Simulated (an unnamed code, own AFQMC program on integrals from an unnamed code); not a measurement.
**MnS (sextet): AFQMC on the coupled-cluster ladder, def2-TZVPP**

Aim: compute MnS (sextet) with auxiliary-field quantum Monte Carlo on the same integrals as coupled cluster, and set the energies side by side.

Program: unnamed code, Gaussian basis, and an in-house AFQMC program on its integrals; all values are calculated. These are calculated values, not measurements.

Plan: PBE (unrestricted); r2SCAN (unrestricted); PBE0 (unrestricted); CCSD(T) on UHF; B3LYP (unrestricted); wB97M-V (unrestricted); B2PLYP (unrestricted); CCSD(T) on UHF; Phaseless AFQMC, CISD trial on UHF; Phaseless AFQMC, single-determinant trial on UHF; Free-projection AFQMC, CISD trial on UHF; CCSD(T) on ROHF; Phaseless AFQMC, CISD trial on ROHF; Phaseless AFQMC, single-determinant trial on ROHF; Free-projection AFQMC, CISD trial on ROHF.

### Step 1. What is computed

The geometry is a PBE0/def2-TZVP stationary point (not a proven minimum).

2 atoms, charge 0, spin multiplicity 6.

Atoms are counted from 1 here; the program's logs count them from 0.

Bond lengths: Mn1–S2 2.056 Å.

As a file:

```xyz
2
charge 0, multiplicity 6
Mn    0.0000    0.0000    0.0000
S     0.0000    0.0000    2.0562
```

### Step 2. PBE (unrestricted)

Input file in.yaml:

```yaml
crystal:
  periodic: [false, false, false]
  atoms:
    - {symbol: Mn, position_ang: [0.000000, 0.000000, 0.000000]}
    - {symbol: S, position_ang: [0.000000, 0.000000, 2.056200]}
basis:
  gaussian: {orbitals: def2-TZVPP}
magnetization: {spin_polarized: true, initial_magnetization: 5}
hamiltonian: {xc: {name: PBE}}
output: {orbitals: {seedname: orbitals}}
```

Launch:

```bash
$ dft run in.yaml --threads 1 --pin off --events-out ev --progress --plain --max-ram 8192MiB --backend cpu
```

Log:

```text
Functional definition: PBE
  name "PBE"
  cite "Perdew, Burke & Ernzerhof, Phys. Rev. Lett. 77, 3865 (1996) doi:10.1103/PhysRevLett.77.3865"
  parent pbe
  parameter kappa = 0.804
  parameter beta = 0.06672455060314922
  exchange = pbe_x(kappa = kappa, mu = beta*pi^2/3)
  correlation = pbe_c(beta = beta)
741 factors; their error is unknown
mean field evaluation 1: about -42121.3177 eV, gradient 9.5e1 eV
mean field evaluation 2: about -41843.7124 eV, gradient 2.3e2 eV
mean field evaluation 4: about -42133.1099 eV, gradient 5.9e1 eV
mean field evaluation 8: about -42145.4300 eV, gradient 6.7e-1 eV
mean field evaluation 16: about -42145.4257 eV, gradient 1.1e-3 eV
mean field evaluation 32: about -42145.4257 eV, gradient 3.1e-5 eV
mean field -42145.42568987 eV, -1548.8158269072 hartree, gradient 3.1e-5 eV, S^2 8.808712; 3 other end points of the search recorded, 0 dependent functions left out
reference -42145.42572521 eV, -1548.8158282058 hartree; 23, 18 occupied and 83, 88 virtual orbitals, 741 factors
Total energy: -42145.42572521 eV, -1548.8158282058 hartree
```

Run time: 4.2 s. Hardware: 1 thread of AMD EPYC 7R13 (Zen 3), shared host; peak memory 0.72 GiB.

From the report: ⟨S²⟩ of the determinant 8.809 (pure sextet: 8.75).

### Step 3. r2SCAN (unrestricted)

Edit in.yaml of step 2 so:

```diff
@@ -8,3 +8,2 @@
 magnetization: {spin_polarized: true, initial_magnetization: 5}
-hamiltonian: {xc: {name: PBE}}
-output: {orbitals: {seedname: orbitals}}
+hamiltonian: {xc: {name: r2SCAN}}
```

Same command.

Log:

```text
Functional definition: r2SCAN
  name "r2SCAN"
  cite "Furness, Kaplan, Ning, Perdew & Sun, J. Phys. Chem. Lett. 11, 8208 (2020) doi:10.1021/acs.jpclett.0c02405"
  cite "Furness, Kaplan, Ning, Perdew & Sun, J. Phys. Chem. Lett. 11, 9248 (2020) doi:10.1021/acs.jpclett.0c03077"
  parent r2scan
  parameter k0 = 0.174
  parameter k1 = 0.065
  parameter a1 = 4.9479
  exchange = r2scan_x(k0 = k0, k1 = k1, a1 = a1)
  correlation = r2scan_c
741 factors; their error is unknown
mean field evaluation 1: about -42133.9395 eV, gradient 8.9e1 eV
mean field evaluation 2: about -41879.0499 eV, gradient 2.2e2 eV
mean field evaluation 4: about -42112.5725 eV, gradient 1.1e2 eV
mean field evaluation 8: about -42155.1541 eV, gradient 3.6e-2 eV
mean field evaluation 16: about -42153.9116 eV, gradient 1.2e0 eV
mean field -42155.14538420 eV, -1549.1730190854 hartree, gradient 2.4e-5 eV, S^2 8.866162; 3 other end points of the search recorded, 0 dependent functions left out
reference -42155.14539723 eV, -1549.1730195643 hartree; 23, 18 occupied and 83, 88 virtual orbitals, 741 factors
Total energy: -42155.14539723 eV, -1549.1730195643 hartree
```

Wall time 12 s (1 thread of AMD EPYC 7R13 (Zen 3), shared host); peak memory 0.72 GiB.

From the report: ⟨S²⟩ of the determinant 8.866 (pure sextet: 8.75).

### Step 4. PBE0 (unrestricted)

Edit in.yaml of step 3 so:

```diff
@@ -8,2 +8,3 @@
 magnetization: {spin_polarized: true, initial_magnetization: 5}
-hamiltonian: {xc: {name: r2SCAN}}
+hamiltonian: {xc: {name: PBE0}}
+output: {orbitals: {seedname: orbitals}}
```

Launched as before.

Log:

```text
Functional definition: PBE0
  name "PBE0"
  cite "Adamo & Barone, J. Chem. Phys. 110, 6158 (1999) doi:10.1063/1.478522"
  cite "Perdew, Burke & Ernzerhof, Phys. Rev. Lett. 77, 3865 (1996) doi:10.1103/PhysRevLett.77.3865"
  parent pbe
  parameter a = 0.25
  parameter kappa = 0.804
  parameter beta = 0.06672455060314922
  exchange = (1 - a)*pbe_x(kappa = kappa, mu = beta*pi^2/3) + a*exact_x
  correlation = pbe_c(beta = beta)
827 factors; their error is unknown
mean field evaluation 1: about -42134.7724 eV, gradient 6.5e1 eV
mean field evaluation 2: about -41952.6340 eV, gradient 2.0e2 eV
mean field evaluation 4: about -42142.4965 eV, gradient 2.7e1 eV
mean field evaluation 8: about -42146.4392 eV, gradient 3.0e-1 eV
mean field evaluation 16: about -42146.5430 eV, gradient 3.3e-4 eV
mean field -42146.54301274 eV, -1548.8568877654 hartree, gradient 9.0e-6 eV, S^2 8.865000; 1 other end points of the search recorded, 0 dependent functions left out
reference -42146.54303877 eV, -1548.8568887219 hartree; 23, 18 occupied and 83, 88 virtual orbitals, 827 factors
Total energy: -42146.54303877 eV, -1548.8568887219 hartree
```

Wall time 3.5 s (1 thread of AMD EPYC 7R13 (Zen 3), shared host); peak memory 0.72 GiB.

From the report: ⟨S²⟩ of the determinant 8.865 (pure sextet: 8.75).

### Step 5. CCSD(T) on UHF

Edit in.yaml of step 4 so:

```diff
@@ -8,3 +8,2 @@
 magnetization: {spin_polarized: true, initial_magnetization: 5}
-hamiltonian: {xc: {name: PBE0}}
-output: {orbitals: {seedname: orbitals}}
+correlation: {method: ccsd_t, electrons: outside_noble_gas, hamiltonian_folder: ham}
```

Launch:

```bash
$ dft run in.yaml --threads 1 --pin off --events-out ev --progress --plain --max-ram 24576MiB --backend cuda --devices 0, --max-vram 18GiB
```

Log (excerpt; [...] marks lines left out):

```text
Functional definition: HF
  name "HF"
  cite "Fock, Z. Phys. 61, 126 (1930) doi:10.1007/BF01340294"
  parent pbe
[...]
701 factors; integrals over basis functions are off by at most 1.2e-3 eV
[...]
mean field -42106.39489525 eV, -1547.3814716610 hartree, gradient 7.0e-10 eV, S^2 9.712841; 28 other end points of the search recorded, 0 dependent functions left out
determinant -42106.39489525 eV, -1547.3814716610 hartree, with singles and doubles -42114.29584884 eV, -1547.6718263499 hartree
determinant -42106.33263811 eV, -1547.3791837532 hartree, with singles and doubles -42115.01318283 eV, -1547.6981878879 hartree
determinant -42105.53044307 eV, -1547.3497036291 hartree, with singles and doubles -42113.55627916 eV, -1547.6446476655 hartree
determinant -42103.50316528 eV, -1547.2752025445 hartree, with singles and doubles -42113.31130418 eV, -1547.6356450009 hartree
[...]
determinant -42103.06215471 eV, -1547.2589957050 hartree, with singles and doubles -42111.83789338 eV, -1547.5814981528 hartree
determinant -42103.01501348 eV, -1547.2572632968 hartree, with singles and doubles -42111.79410296 eV, -1547.5798888846 hartree
determinant -42106.39489525 eV, -1547.3814716610 hartree, with singles and doubles -42114.31878366 eV, -1547.6726691891 hartree
determinant -42106.33263811 eV, -1547.3791837532 hartree, with singles and doubles -42115.09808904 eV, -1547.7013081335 hartree
14 core orbitals not correlated: weight in the atoms' cores, before any rotation towards them, 0.999 or more for the frozen orbitals, at most 0.001 for the correlated occupied ones
reference -42106.33263811 eV, -1547.3791837532 hartree; 9, 4 occupied and 83, 88 virtual orbitals, 701 factors
second order -7.73096531 eV of doubles, -0.00000000 eV of singles
cycle   1  -8.76545325 eV  change   -2.3e-6 eV  update   2.8e-6
perturbative correction -0.49580264 eV, -0.0182204109 hartree
Total energy: -42115.59389400 eV, -1547.7195286298 hartree
```

Run time: 24 s. Hardware: 1 × NVIDIA H100 80GB HBM3 with 1 thread of AMD EPYC 7R13 (Zen 3), shared host; peak host memory 0.84 GiB.

From the report: ⟨S²⟩ of the determinant 9.335 (pure sextet: 8.75); correlation -9.2613 eV; T1 0.073; largest double amplitude 0.06. The determinant is far from a pure spin state, so its energy mixes those of several spin states (harmless only where they are near-degenerate, as at dissociation).

This run also writes the integrals to the folder ham.

### Step 6. B3LYP (unrestricted)

Edit in.yaml of step 5 so:

```diff
@@ -8,2 +8,2 @@
 magnetization: {spin_polarized: true, initial_magnetization: 5}
-correlation: {method: ccsd_t, electrons: outside_noble_gas, hamiltonian_folder: ham}
+hamiltonian: {xc: {name: B3LYP}}
```

Launch:

```bash
$ dft run in.yaml --threads 1 --pin off --events-out ev --progress --plain --max-ram 8192MiB --backend cpu
```

Log (excerpt; [...] marks lines left out):

```text
Functional definition: B3LYP
  name "B3LYP"
  cite "Stephens, Devlin, Chabalowski & Frisch, J. Phys. Chem. 98, 11623 (1994) doi:10.1021/j100096a001"
  cite "Becke, Phys. Rev. A 38, 3098 (1988) doi:10.1103/PhysRevA.38.3098"
  cite "Lee, Yang & Parr, Phys. Rev. B 37, 785 (1988) doi:10.1103/PhysRevB.37.785"
  cite "Vosko, Wilk & Nusair, Can. J. Phys. 58, 1200 (1980) doi:10.1139/p80-159"
[...]
805 factors; their error is unknown
[...]
mean field -42157.34381457 eV, -1549.2538099115 hartree, gradient 1.3e-5 eV, S^2 8.828116; 1 other end points of the search recorded, 0 dependent functions left out
reference -42157.34399703 eV, -1549.2538166168 hartree; 23, 18 occupied and 83, 88 virtual orbitals, 805 factors
Total energy: -42157.34399703 eV, -1549.2538166168 hartree
```

It took 3.5 s on 1 thread of AMD EPYC 7R13 (Zen 3), shared host; peak memory 0.72 GiB.

From the report: ⟨S²⟩ of the determinant 8.828 (pure sextet: 8.75).

### Step 7. wB97M-V (unrestricted)

Edit in.yaml of step 6 so:

```diff
@@ -8,2 +8,3 @@
 magnetization: {spin_polarized: true, initial_magnetization: 5}
-hamiltonian: {xc: {name: B3LYP}}
+hamiltonian: {xc: {name: wB97M-V}}
+output: {orbitals: {seedname: orbitals}}
```

Same command.

Log (excerpt; [...] marks lines left out):

```text
Functional definition: wB97M-V
  name "wB97M-V"
  cite "Mardirossian & Head-Gordon, J. Chem. Phys. 144, 214110 (2016) doi:10.1063/1.4952647"
  cite "Becke, J. Chem. Phys. 107, 8554 (1997) doi:10.1063/1.475007"
  cite "Vydrov & Van Voorhis, J. Chem. Phys. 133, 244103 (2010) doi:10.1063/1.3521275"
  # Of w^i u^j: cxij and so on, Table III.
[...]
  gx(w, u) = 1 - cx + cx01*u + cx10*w
  gss(w, u) = css00 + css04*u^4 + css10*w + css20*w^2 + css43*w^4*u^3
  gos(w, u) = cos00 + cos10*w + (cos20 + cos21*u)*w^2 + (cos60 + cos61*u)*w^6
[...]
      + integral(e_c_pw_mod_opposite_spin*gos(b97_w_opposite, b97_u_opposite)) + vv10(b, c)
791 factors; their error is unknown
108 factors; integrals over basis functions are off by at most 7.9e-5 eV
[...]
mean field -42153.35696262 eV, -1549.1072958046 hartree, gradient 4.4e-5 eV, S^2 8.789867; 1 other end points of the search recorded, 0 dependent functions left out
reference -42153.35699792 eV, -1549.1072971019 hartree; 23, 18 occupied and 83, 88 virtual orbitals, 791 factors
Total energy: -42153.35699792 eV, -1549.1072971019 hartree
```

Wall time 12 s (1 thread of AMD EPYC 7R13 (Zen 3), shared host); peak memory 0.72 GiB.

From the report: ⟨S²⟩ of the determinant 8.790 (pure sextet: 8.75).

### Step 8. B2PLYP (unrestricted)

Edit in.yaml of step 7 so:

```diff
@@ -8,3 +8,3 @@
 magnetization: {spin_polarized: true, initial_magnetization: 5}
-hamiltonian: {xc: {name: wB97M-V}}
-output: {orbitals: {seedname: orbitals}}
+hamiltonian: {xc: {name: B2PLYP}}
+correlation: {electrons: outside_noble_gas}
```

Same command.

Log (excerpt; [...] marks lines left out):

```text
Functional definition: B2PLYP
  name "B2PLYP"
  cite "Grimme, J. Chem. Phys. 124, 034108 (2006) doi:10.1063/1.2148954"
  cite "Becke, Phys. Rev. A 38, 3098 (1988) doi:10.1103/PhysRevA.38.3098"
  cite "Lee, Yang & Parr, Phys. Rev. B 37, 785 (1988) doi:10.1103/PhysRevB.37.785"
[...]
701 factors; integrals over basis functions are off by at most 1.2e-3 eV
[...]
mean field -42142.17318806 eV, -1548.6962996704 hartree, gradient 6.1e-6 eV, S^2 8.948163; 2 other end points of the search recorded, 0 dependent functions left out
14 core orbitals not correlated: weight in the atoms' cores, before any rotation towards them, 0.999 or more for the frozen orbitals, at most 0.000 for the correlated occupied ones
reference -42142.17330295 eV, -1548.6963038925 hartree; 9, 4 occupied and 83, 88 virtual orbitals, 701 factors
second order -11.05914969 eV of doubles, -0.00000000 eV of singles
Total energy: -42145.15927337 eV, -1548.8060362814 hartree
```

Run time: 6 s. Hardware: 1 thread of AMD EPYC 7R13 (Zen 3), shared host; peak memory 0.72 GiB.

From the report: ⟨S²⟩ of the determinant 8.948 (pure sextet: 8.75).

### Step 9. CCSD(T) on UHF

Input file in.yaml:

```yaml
crystal:
  periodic: [false, false, false]
  atoms:
    - {symbol: Mn, position_ang: [0.000000, 0.000000, 0.000000]}
    - {symbol: S, position_ang: [0.000000, 0.000000, 2.056200]}
basis:
  gaussian: {orbitals: "def2-QZVPP.json"}
magnetization: {spin_polarized: true, initial_magnetization: 5}
correlation: {method: ccsd_t, electrons: outside_noble_gas}
```

Launch:

```bash
$ dft run in.yaml --threads 1 --pin off --events-out ev --progress --plain --max-ram 24576MiB --backend cuda --devices 0, --max-vram 18GiB
```

Log (excerpt; [...] marks lines left out):

```text
Functional definition: HF
  name "HF"
  cite "Fock, Z. Phys. 61, 126 (1930) doi:10.1007/BF01340294"
  parent pbe
[...]
1108 factors; integrals over basis functions are off by at most 9.3e-4 eV
[...]
mean field -42107.32500060 eV, -1547.4156524019 hartree, gradient 8.1e-10 eV, S^2 9.714090; 30 other end points of the search recorded, 0 dependent functions left out
determinant -42107.32500060 eV, -1547.4156524019 hartree, with singles and doubles -42115.87568776 eV, -1547.7298843592 hartree
determinant -42107.26875174 eV, -1547.4135852944 hartree, with singles and doubles -42116.64920041 eV, -1547.7583104248 hartree
determinant -42106.47091247 eV, -1547.3842652421 hartree, with singles and doubles -42115.14946515 eV, -1547.7031961708 hartree
determinant -42106.40232392 eV, -1547.3817446593 hartree, with singles and doubles -42116.36194867 eV, -1547.7477541183 hartree
[...]
determinant -42103.96476859 eV, -1547.2921661535 hartree, with singles and doubles -42113.41165918 eV, -1547.6393329790 hartree
determinant -42107.32500060 eV, -1547.4156524019 hartree, with singles and doubles -42115.83094286 eV, -1547.7282400146 hartree
determinant -42107.26875174 eV, -1547.4135852944 hartree, with singles and doubles -42116.65644018 eV, -1547.7585764815 hartree
determinant -42106.40232392 eV, -1547.3817446593 hartree, with singles and doubles -42116.67924517 eV, -1547.7594145496 hartree
[...]
14 core orbitals not correlated: weight in the atoms' cores, before any rotation towards them, 0.999 or more for the frozen orbitals, at most 0.001 for the correlated occupied ones
reference -42107.26875174 eV, -1547.4135852944 hartree; 9, 4 occupied and 147, 152 virtual orbitals, 1108 factors
second order -8.41113817 eV of doubles, -0.00000000 eV of singles
cycle   1  -9.38769055 eV  change   -2.1e-6 eV  update   5.0e-6
perturbative correction -0.57436237 eV, -0.0211074279 hartree
Total energy: -42117.23080466 eV, -1547.7796839867 hartree
```

Wall time 65 s (1 × NVIDIA H100 80GB HBM3 with 1 thread of AMD EPYC 7R13 (Zen 3), shared host); peak host memory 1 GiB.

From the report: ⟨S²⟩ of the determinant 9.330 (pure sextet: 8.75); correlation -9.9621 eV; T1 0.075; largest double amplitude 0.05. The determinant is far from a pure spin state, so its energy mixes those of several spin states (harmless only where they are near-degenerate, as at dissociation).

### Step 10. Phaseless AFQMC, CISD trial on UHF

It reads the integrals that the CCSD(T) run on this determinant wrote.

Launch:

```bash
$ afqmc ham --method phaseless --trial cisd --walkers 1200 --populations 20 --least-time 60 --time-step 0.005 --steps-per-block 50 --equilibration-blocks 40 --max-blocks 4000 --target-error 0.00021 --factor-cut 1e-05 --start spin_pure --seed 9746 --release-times 0.24,0.6,1.2,1.8,2.6 --release-step 0.04 --release-every 3 --taylor-order 6
```

Log:

```text
orbitals 92  electrons 9 4  factors 674 of 701
reference energy -1547.37918375 Eh
CCSD correlation -0.32212475 Eh in 18 cycles, weight of the determinant in the CISD state 0.7498
energy of the start -1547.659149 Eh
 block  time / (1/Eh)  mean weight  energy / Eh
     1     0.250  1.0004  -1547.682134
     2     0.500  0.9996  -1547.695882
     3     0.750  1.0003  -1547.702135
     4     1.000  1.0009  -1547.707326
     5     1.250  1.0000  -1547.710737
     6     1.500  0.9996  -1547.713416
     7     1.750  1.0010  -1547.716220
     8     2.000  0.9999  -1547.718302
     9     2.250  0.9994  -1547.718696
    10     2.500  0.9996  -1547.718941
    11     2.750  0.9997  -1547.717690
    16     4.000  1.0006  -1547.722314
    21     5.250  1.0003  -1547.725367
    26     6.500  0.9990  -1547.718100
    31     7.750  0.9998  -1547.724815
    36     9.000  1.0001  -1547.723102
    41    10.250  0.9995  -1547.721911
    46    11.500  0.9992  -1547.726450
    51    12.750  0.9991  -1547.725130
    56    14.000  0.9998  -1547.720749
    61    15.250  0.9996  -1547.721261
    66    16.500  1.0007  -1547.719991
    71    17.750  0.9996  -1547.719083
    76    19.000  1.0006  -1547.720823
    81    20.250  1.0004  -1547.724199
    86    21.500  0.9991  -1547.721469
    91    22.750  1.0005  -1547.721516
    96    24.000  1.0000  -1547.720856
   101    25.250  0.9998  -1547.722122
   106    26.500  1.0000  -1547.722699
   111    27.750  0.9992  -1547.720072
   116    29.000  1.0002  -1547.722107
   121    30.250  0.9995  -1547.723436
   126    31.500  0.9997  -1547.721272
   131    32.750  1.0002  -1547.723200
   136    34.000  1.0007  -1547.725298
   141    35.250  0.9989  -1547.724811
   146    36.500  0.9996  -1547.719314
   151    37.750  1.0009  -1547.718729
   156    39.000  0.9992  -1547.727217
   161    40.250  1.0000  -1547.718176
   166    41.500  1.0004  -1547.720247
   171    42.750  1.0005  -1547.722319
   176    44.000  0.9991  -1547.717997
   181    45.250  0.9999  -1547.716537
   186    46.500  1.0007  -1547.717586
   191    47.750  1.0001  -1547.722392
   196    49.000  0.9994  -1547.723355
   201    50.250  1.0004  -1547.722149
   206    51.500  1.0003  -1547.723905
   211    52.750  1.0011  -1547.721428
   216    54.000  0.9996  -1547.720102
error from the spread of 20 populations
released: time / (1/Eh)  energy / Eh  error  mean overlap
  0.24  -1547.723350  0.000460  0.9931
  0.60  -1547.724228  0.000278  0.9841
  1.20  -1547.725036  0.000581  0.9787
  1.80  -1547.725669  0.000990  0.9675
  2.60  -1547.725049  0.001048  0.9652
energy -1547.721690 +/- 0.000453 Eh
```

Energy -42115.6527 ± 0.0123 eV. Caveats: constraint bias not in the error; error above the target.

### Step 11. Phaseless AFQMC, single-determinant trial on UHF

It reads the integrals that the CCSD(T) run on this determinant wrote.

Launch:

```bash
$ afqmc ham --method phaseless --trial hf --walkers 1200 --populations 20 --least-time 40 --time-step 0.005 --steps-per-block 20 --equilibration-blocks 160 --max-blocks 4000 --target-error 0.0010500000000000002 --factor-cut 1e-05 --start spin_pure --seed 563 --taylor-order 6
```

Log:

```text
orbitals 92  electrons 9 4  factors 674 of 701
reference energy -1547.37918375 Eh
CCSD correlation -0.32212475 Eh in 18 cycles, weight of the determinant in the CISD state 0.7498
energy of the start -1547.388110 Eh
 block  time / (1/Eh)  mean weight  energy / Eh
     1     0.100  1.0016  -1547.480475
     2     0.200  1.0020  -1547.537804
     3     0.300  1.0021  -1547.576097
     4     0.400  1.0024  -1547.598713
     5     0.500  1.0004  -1547.619512
     6     0.600  1.0017  -1547.638664
     7     0.700  1.0011  -1547.643965
     8     0.800  1.0006  -1547.653756
     9     0.900  1.0008  -1547.664039
    10     1.000  1.0012  -1547.673188
    19     1.900  1.0003  -1547.708150
    28     2.800  1.0000  -1547.702757
    37     3.700  1.0005  -1547.714887
    46     4.600  1.0001  -1547.716612
    55     5.500  1.0004  -1547.714182
    64     6.400  1.0004  -1547.719993
    73     7.300  1.0001  -1547.723212
    82     8.200  0.9997  -1547.729993
    91     9.100  0.9998  -1547.723154
   100    10.000  1.0010  -1547.714632
   109    10.900  1.0008  -1547.713875
   118    11.800  0.9992  -1547.729236
   127    12.700  0.9996  -1547.711645
   136    13.600  1.0000  -1547.721034
   145    14.500  0.9995  -1547.718066
   154    15.400  0.9995  -1547.732602
   163    16.300  1.0002  -1547.730778
   172    17.200  1.0004  -1547.723245
   181    18.100  1.0000  -1547.713868
   190    19.000  1.0011  -1547.721458
   199    19.900  0.9992  -1547.710837
   208    20.800  0.9988  -1547.714950
   217    21.700  1.0014  -1547.709480
   226    22.600  0.9997  -1547.719953
   235    23.500  0.9998  -1547.716802
   244    24.400  0.9993  -1547.712124
   253    25.300  1.0002  -1547.737793
   262    26.200  0.9995  -1547.731376
   271    27.100  0.9998  -1547.731229
   280    28.000  1.0006  -1547.719652
   289    28.900  1.0001  -1547.711709
   298    29.800  1.0000  -1547.729570
   307    30.700  0.9998  -1547.717966
   316    31.600  1.0007  -1547.729822
   325    32.500  1.0004  -1547.729377
   334    33.400  0.9999  -1547.726497
   343    34.300  1.0011  -1547.720481
   352    35.200  1.0009  -1547.729864
   361    36.100  0.9998  -1547.726588
   370    37.000  1.0001  -1547.723377
   379    37.900  1.0004  -1547.734144
error from the spread of 20 populations
energy -1547.724169 +/- 0.001733 Eh
```

Energy -42115.7202 ± 0.0472 eV. Caveats: constraint bias not in the error; error above the target.

(Part 1 of 2 ends here.)
